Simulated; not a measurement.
# Sn: scans of the energy surface, part 2 of 2

Aim: for Sn, compute the harmonic modes and freeze in mode 1 at growing amplitude.

DFT r2SCAN, scalar-relativistic, plane waves, PAW.

**8. x = 0.065 Å**

input.yaml

```yaml
crystal:
  lattice:
    - [0.0, -3.1815, 0.0]
    - [-3.1815, 0.0, 0.0]
    - [0.0, 0.0, -5.8313]
  atoms:
    - { symbol: Sn, position: [0.5, 0.4795693855, 0.5] }
    - { symbol: Sn, position: [0.0, 0.0204306145, 0.0] }
basis:
  ecutwfc: 500
kpoints:
  mp_grid: { grid: [16, 16, 8] }
hamiltonian:
  xc: r2scan
scf:
  occupations: { method: gaussian, width: 0.15 }
output:
  forces: true
  stress: true
  eigenvalues: true
  write_density: true
  write_potential: true
  elf: true
  volumetric_format: npy
```

The run is started by

```console
$ dft run input.yaml --threads 2 --pin off --max-ram 5120MiB --backend cpu --events-out ev --progress --plain --runs-dir out
```

Output, cut to the lines that bear on the results:

```text
Warning: RAYON_NUM_THREADS=2 ignored (pool sized by the plan → 2); use --threads N
[...]
Pseudopotentials: kind: paw
Pseudopotential: Sn, paw, valence charge 14, recommended cutoff 500 eV (meta_gga), Sn.paw
Functional definition: r2SCAN
[...]
Crystal: 2 atoms, lattice volume = 59.024 Å³
Basis set: ecut = 500 eV, 1481 PW (Γ), exchange–correlation on 96×96×180 points (64 copies of the dense FFT grid, shifted against one another)
Bands: 18, of which v1, the nominal top of the filled ones, is band 14 counted from 1 (13 counted from 0)
Symmetry: 8 space group operations
Space group: Pmmn (ITA 59), of the structure as read, at distance tolerance 3.9e-5 Å
k-points: 405 of 2048
[...]
SCF iter   1: F=—  HF=-12076.737061 eV  |F-HF|=—  |Δ(HF+E_count)|=         —  Δρ=4.80e-3  dr2=6.05e-3  dr2_τ=4.27e-4  ethr=1.77e-3  ⟨swp⟩=5.3  Hψ=34892  notcnv=0
[...]
SCF iter   7: F=-12076.746673 eV  HF=-12076.746673 eV  |F-HF|=4.12e-9  |Δ(HF+E_count)|=   4.93e-8  Δρ=4.99e-6  dr2=2.27e-8  dr2_τ=7.30e-10  ethr=3.57e-10  ⟨swp⟩=9.8  Hψ=47717  notcnv=0
[...]
SCF converged after 7 iterations
Free energy (F): -12076.746673 eV
[...]
E sigma→0 (E₀):  -12076.741641 eV
Entropy (-TS):   -0.010064 eV (-5.032 meV/atom)
Fermi energy:    9.651506 eV
[...]
--- Forces (eV/Å), atoms counted from 1 ---
  atom   1  Sn     0.11602416     0.00000000     0.00000000
  atom   2  Sn    -0.11602416     0.00000000     0.00000000
[...]
--- Stress (GPa, compression-positive) ---
       -2.244382       0.000000       0.000000
        0.000000      -2.283355       0.000000
        0.000000       0.000000      -4.161323
  P = ⅓ Tr σ = -2.8964 GPa (-28.964 kbar)
--- Band table (eV; the first three rows and the last of 405) ---
  k-point 0: bands = ["-12.7923", "-12.7657", "-12.7029", "-12.6915", "-12.5947", "-12.5930", "-12.5278", "-12.5261", "-12.4919", "-12.4786", "-1.4786", "2.0886", "5.1673", "14.1543", "14.1831", "15.7059", "17.0332", "17.3352"]
[...]
```

It took 35 s on 2 threads of Arm Neoverse V1, shared host; peak memory 0.75 GiB.

Density in a lattice plane of the grid's cell (edges 3.18 and 5.83 Å, at 0.020 of the third edge), which holds Sn.

Ten even steps from ' ' (0.05 e/Å³) to '@' (15.91 e/Å³):
```
**++::..              ..::++
::....                  ....
                            
                            
                            
                            
                            
                            
                            
                            
                            
                            
                            
                            
                            
                            
                            
::....                  ....
**++::..              ..::++
@@##--..              ..--##
```
Columns run along the first of these edges and rows up along the second, over one cell in 14 and 20 even steps from the bottom left corner. Atoms in the plane (fractional): Sn at (0.00, 0.00).

ELF in the same plane.

Values, 12 rows by 6 columns:
```
0.08 0.25 0.36 0.43 0.36 0.25
0.33 0.32 0.37 0.29 0.37 0.32
0.32 0.30 0.23 0.21 0.23 0.30
0.12 0.15 0.25 0.31 0.25 0.15
0.09 0.18 0.36 0.43 0.36 0.18
0.08 0.20 0.40 0.46 0.40 0.20
0.09 0.18 0.36 0.43 0.36 0.18
0.12 0.15 0.25 0.31 0.25 0.15
0.32 0.30 0.23 0.21 0.23 0.30
0.33 0.32 0.37 0.29 0.37 0.32
0.08 0.25 0.36 0.43 0.36 0.25
0.00 0.11 0.35 0.47 0.35 0.11
```
Columns run along the first of these edges and rows up along the second, over one cell in 6 and 12 even steps from the bottom left corner. Atoms in the plane (fractional): Sn at (0.00, 0.00).

Both are smooth fields of the valence electrons: close to the nuclei they are not physical.

Outside the cores ELF peaks at 0.48 on the Sn–Sn line, 1.5 Å from Sn.

**9. At x = 0.228 Å**

input.yaml: that of step 8 with these lines changed.

```diff
@@ -6,4 +6,4 @@
   atoms:
-    - { symbol: Sn, position: [0.5, 0.4795693855, 0.5] }
-    - { symbol: Sn, position: [0.0, 0.0204306145, 0.0] }
+    - { symbol: Sn, position: [0.5, 0.4284928493, 0.5] }
+    - { symbol: Sn, position: [0.0, 0.0715071507, 0.0] }
 basis:
```

The run is started by

```console
$ dft run input.yaml --threads 2 --pin off --max-ram 5120MiB --backend cpu --events-out ev --progress --plain --runs-dir out
```

Output, cut to the lines that bear on the results:

```text
[...]
SCF converged after 7 iterations
Free energy (F): -12076.810387 eV
[...]
E sigma→0 (E₀):  -12076.805311 eV
Entropy (-TS):   -0.010152 eV (-5.076 meV/atom)
Fermi energy:    9.614150 eV
[...]
--- Forces (eV/Å), atoms counted from 1 ---
  atom   1  Sn     0.23893039     0.00000000     0.00000000
  atom   2  Sn    -0.23893039     0.00000000     0.00000000
[...]
--- Stress (GPa, compression-positive) ---
       -2.563887       0.000000       0.000000
        0.000000      -2.256861       0.000000
        0.000000       0.000000      -4.123494
  P = ⅓ Tr σ = -2.9814 GPa (-29.814 kbar)
--- Band table (eV; the first three rows and the last of 405) ---
  k-point 0: bands = ["-12.7977", "-12.7746", "-12.6988", "-12.6964", "-12.6066", "-12.5831", "-12.5390", "-12.5234", "-12.4965", "-12.4874", "-1.4991", "2.1029", "5.1348", "14.1305", "14.4817", "15.8108", "16.0050", "17.3389"]
[...]
```

Run time: 35 s. Hardware: 2 threads of Arm Neoverse V1, shared host; peak memory 0.76 GiB.

Density in a lattice plane of the grid's cell (edges 3.18 and 5.83 Å, at 0.072 of the third edge), which holds Sn.

Ten even steps from ' ' (0.07 e/Å³) to '@' (16.21 e/Å³):
```
**++::..              ..::++
::..                      ..
                            
                            
                            
                            
                            
                            
                            
                            
                            
                            
                            
                            
                            
                            
                            
::..                      ..
**++::..              ..::++
@@##--..              ..--##
```
Columns run along the first of these edges and rows up along the second, over one cell in 14 and 20 even steps from the bottom left corner. Atoms in the plane (fractional): Sn at (0.00, 0.00).

ELF in the same plane.

Values, 12 rows by 6 columns:
```
0.08 0.25 0.36 0.43 0.36 0.25
0.33 0.32 0.38 0.31 0.38 0.32
0.34 0.32 0.27 0.26 0.27 0.32
0.17 0.22 0.32 0.37 0.32 0.22
0.15 0.27 0.37 0.36 0.37 0.27
0.16 0.30 0.36 0.34 0.36 0.30
0.15 0.27 0.37 0.36 0.37 0.27
0.17 0.22 0.32 0.37 0.32 0.22
0.34 0.32 0.27 0.26 0.27 0.32
0.33 0.32 0.38 0.31 0.38 0.32
0.08 0.25 0.36 0.43 0.36 0.25
0.00 0.10 0.35 0.47 0.35 0.10
```
Columns run along the first of these edges and rows up along the second, over one cell in 6 and 12 even steps from the bottom left corner. Atoms in the plane (fractional): Sn at (0.00, 0.00).

Both are smooth fields of the valence electrons: close to the nuclei they are not physical.

The highest ELF values outside the cores: 0.51 on the Sn–Sn line, 1.4 Å from Sn.

**10. Point x = 0.163 Å**

input.yaml

```yaml
crystal:
  lattice:
    - [0.0, -3.1815, 0.0]
    - [-3.1815, 0.0, 0.0]
    - [0.0, 0.0, -5.8313]
  atoms:
    - { symbol: Sn, position: [0.5, 0.4489234638, 0.5] }
    - { symbol: Sn, position: [0.0, 0.0510765362, 0.0] }
basis:
  ecutwfc: 500
kpoints:
  mp_grid: { grid: [16, 16, 8] }
hamiltonian:
  xc: r2scan
scf:
  occupations: { method: gaussian, width: 0.15 }
output:
  forces: true
  stress: true
  eigenvalues: true
```

The run is started by

```console
$ dft run input.yaml --threads 2 --pin off --max-ram 5120MiB --backend cpu --events-out ev --progress --plain --runs-dir out
```

Output, cut to the lines that bear on the results:

```text
Warning: RAYON_NUM_THREADS=2 ignored (pool sized by the plan → 2); use --threads N
[...]
[... 3 set-up lines as earlier in the session ...]
[...]
Crystal: 2 atoms, lattice volume = 59.024 Å³
Basis set: ecut = 500 eV, 1481 PW (Γ), exchange–correlation on 96×96×180 points (64 copies of the dense FFT grid, shifted against one another)
Bands: 18, of which v1, the nominal top of the filled ones, is band 14 counted from 1 (13 counted from 0)
[... 2 set-up lines as earlier in the session ...]
k-points: 405 of 2048
[...]
SCF iter   1: F=—  HF=-12076.769098 eV  |F-HF|=—  |Δ(HF+E_count)|=         —  Δρ=4.92e-3  dr2=6.40e-3  dr2_τ=4.77e-4  ethr=1.77e-3  ⟨swp⟩=5.3  Hψ=35231  notcnv=0
[...]
SCF iter   7: F=-12076.780507 eV  HF=-12076.780507 eV  |F-HF|=1.44e-8  |Δ(HF+E_count)|=   6.36e-8  Δρ=6.59e-6  dr2=3.23e-8  dr2_τ=5.62e-10  ethr=3.57e-10  ⟨swp⟩=6.6  Hψ=31822  notcnv=0
[...]
SCF converged after 7 iterations
Free energy (F): -12076.780507 eV
[...]
E sigma→0 (E₀):  -12076.775373 eV
Entropy (-TS):   -0.010267 eV (-5.134 meV/atom)
Fermi energy:    9.630361 eV
[...]
--- Forces (eV/Å), atoms counted from 1 ---
  atom   1  Sn     0.21524296     0.00000000     0.00000000
  atom   2  Sn    -0.21524296     0.00000000     0.00000000
[...]
--- Stress (GPa, compression-positive) ---
       -2.353797       0.000000       0.000000
        0.000000      -2.332698       0.000000
        0.000000       0.000000      -4.145001
  P = ⅓ Tr σ = -2.9438 GPa (-29.438 kbar)
--- Band table (eV; the first three rows and the last of 405) ---
  k-point 0: bands = ["-12.7943", "-12.7694", "-12.6993", "-12.6943", "-12.5996", "-12.5879", "-12.5327", "-12.5241", "-12.4937", "-12.4824", "-1.4877", "2.0954", "5.1535", "14.1440", "14.3240", "15.7557", "16.4085", "17.3369"]
[...]
```

Run time: 28 s. Hardware: 2 threads of Arm Neoverse V1, shared host; peak memory 0.77 GiB.

**11. x = 0.098 Å**

input.yaml: that of step 10 with these lines changed.

```diff
@@ -6,4 +6,4 @@
   atoms:
-    - { symbol: Sn, position: [0.5, 0.4489234638, 0.5] }
-    - { symbol: Sn, position: [0.0, 0.0510765362, 0.0] }
+    - { symbol: Sn, position: [0.5, 0.4693540783, 0.5] }
+    - { symbol: Sn, position: [0.0, 0.0306459217, 0.0] }
 basis:
```

The run is started by

```console
$ dft run input.yaml --threads 2 --pin off --max-ram 5120MiB --backend cpu --events-out ev --progress --plain --runs-dir out
```

Output, cut to the lines that bear on the results:

```text
[...]
SCF converged after 7 iterations
Free energy (F): -12076.755739 eV
[...]
E sigma→0 (E₀):  -12076.750774 eV
Entropy (-TS):   -0.009929 eV (-4.965 meV/atom)
Fermi energy:    9.644167 eV
[...]
--- Forces (eV/Å), atoms counted from 1 ---
  atom   1  Sn     0.16011450     0.00000000     0.00000000
  atom   2  Sn    -0.16011450     0.00000000     0.00000000
[...]
--- Stress (GPa, compression-positive) ---
       -2.251971       0.000000       0.000000
        0.000000      -2.321395       0.000000
        0.000000       0.000000      -4.155920
  P = ⅓ Tr σ = -2.9098 GPa (-29.098 kbar)
--- Band table (eV; the first three rows and the last of 405) ---
  k-point 0: bands = ["-12.7926", "-12.7664", "-12.7018", "-12.6920", "-12.5956", "-12.5917", "-12.5289", "-12.5254", "-12.4922", "-12.4794", "-1.4805", "2.0902", "5.1647", "14.1522", "14.2171", "15.7176", "16.8271", "17.3356"]
[...]
```

Wall time 28 s (2 threads of Arm Neoverse V1, shared host); peak memory 0.77 GiB.

**12. At x = 0.033 Å**

input.yaml: that of step 11 with these lines changed.

```diff
@@ -6,4 +6,4 @@
   atoms:
-    - { symbol: Sn, position: [0.5, 0.4693540783, 0.5] }
-    - { symbol: Sn, position: [0.0, 0.0306459217, 0.0] }
+    - { symbol: Sn, position: [0.5, 0.4897846928, 0.5] }
+    - { symbol: Sn, position: [0.0, 0.0102153072, 0.0] }
 basis:
```

The run is started by

```console
$ dft run input.yaml --threads 2 --pin off --max-ram 5120MiB --backend cpu --events-out ev --progress --plain --runs-dir out
```

Output, cut to the lines that bear on the results:

```text
Warning: RAYON_NUM_THREADS=2 ignored (pool sized by the plan → 2); use --threads N
[...]
[... 3 set-up lines as earlier in the session ...]
[...]
Crystal: 2 atoms, lattice volume = 59.024 Å³
Basis set: ecut = 500 eV, 1481 PW (Γ), exchange–correlation on 96×96×180 points (64 copies of the dense FFT grid, shifted against one another)
Bands: 18, of which v1, the nominal top of the filled ones, is band 14 counted from 1 (13 counted from 0)
[... 2 set-up lines as earlier in the session ...]
k-points: 405 of 2048
[...]
SCF iter   1: F=—  HF=-12076.731830 eV  |F-HF|=—  |Δ(HF+E_count)|=         —  Δρ=4.76e-3  dr2=5.92e-3  dr2_τ=4.20e-4  ethr=1.77e-3  ⟨swp⟩=5.3  Hψ=34737  notcnv=0
[...]
SCF iter   6: F=-12076.740977 eV  HF=-12076.740977 eV  |F-HF|=2.13e-8  |Δ(HF+E_count)|=   1.64e-6  Δρ=9.74e-6  dr2=6.78e-8  dr2_τ=1.73e-9  ethr=3.57e-10  ⟨swp⟩=4.9  Hψ=35780  notcnv=0
[...]
SCF converged after 6 iterations
Free energy (F): -12076.740977 eV
[...]
E sigma→0 (E₀):  -12076.735922 eV
Entropy (-TS):   -0.010111 eV (-5.055 meV/atom)
Fermi energy:    9.657266 eV
[...]
--- Forces (eV/Å), atoms counted from 1 ---
  atom   1  Sn     0.05774318     0.00000000     0.00000000
  atom   2  Sn    -0.05774318     0.00000000     0.00000000
[...]
--- Stress (GPa, compression-positive) ---
       -2.250759       0.000000       0.000000
        0.000000      -2.254330       0.000000
        0.000000       0.000000      -4.166082
  P = ⅓ Tr σ = -2.8904 GPa (-28.904 kbar)
--- Band table (eV; the first three rows and the last of 405) ---
  k-point 0: bands = ["-12.7924", "-12.7655", "-12.7039", "-12.6916", "-12.5946", "-12.5942", "-12.5274", "-12.5270", "-12.4920", "-12.4784", "-1.4778", "2.0877", "5.1685", "14.1554", "14.1626", "15.6991", "17.2229", "17.3349"]
[...]
```

It took 27 s on 2 threads of Arm Neoverse V1, shared host; peak memory 0.76 GiB.

**13. The scan collected**

The scan, with free energies counted from the undisturbed cell:

| x (Å) | ΔE (meV/cell) | force along the mode (eV/Å) | pressure (GPa) |
| --- | --- | --- | --- |
| -0.260 | -86.9 | -0.480 | -3.0 |
| -0.130 | -28.1 | -0.384 | -2.9 |
| 0.000 | 0.0 | 0.000 | -2.9 |
| 0.033 | -1.9 | 0.115 | -2.9 |
| 0.065 | -7.6 | 0.232 | -2.9 |
| 0.098 | -16.6 | 0.320 | -2.9 |
| 0.163 | -41.4 | 0.430 | -2.9 |
| 0.195 | -55.9 | 0.462 | -3.0 |
| 0.228 | -71.3 | 0.478 | -3.0 |

Not run, since symmetry makes them alike: 0.260 repeats -0.260, -0.195 repeats 0.195, 0.130 repeats -0.130, -0.065 repeats 0.065. Energy, pressure and gap are the same there.

**14. What came out**

The summary covers parts 1 to 2.

```
                                                               quantity                                           value
                                                                  modes                           6 from 63i to 36 cm⁻¹
                   harmonic wavenumber of the mode (freezing in a mode)                                        63i cm⁻¹
the same from the force at an amplitude of 0.033 Å (freezing in a mode)                                        64i cm⁻¹
                              lowest sampled point (freezing in a mode)  86.9 meV/cell below the start, at x = -0.260 Å
```

2 modes are unstable at this geometry, the strongest at 63i cm⁻¹. Freezing in a mode: the force at the smallest amplitude gives 64i cm⁻¹ against 63i cm⁻¹ from the phonon run, so the curve is close to a parabola there. The mode is unstable: the energy falls by 86.9 meV/cell at x = -0.260 Å, the end of the range, so the minimum lies farther out. Cell and other modes are frozen, so the relaxed gain would be larger.
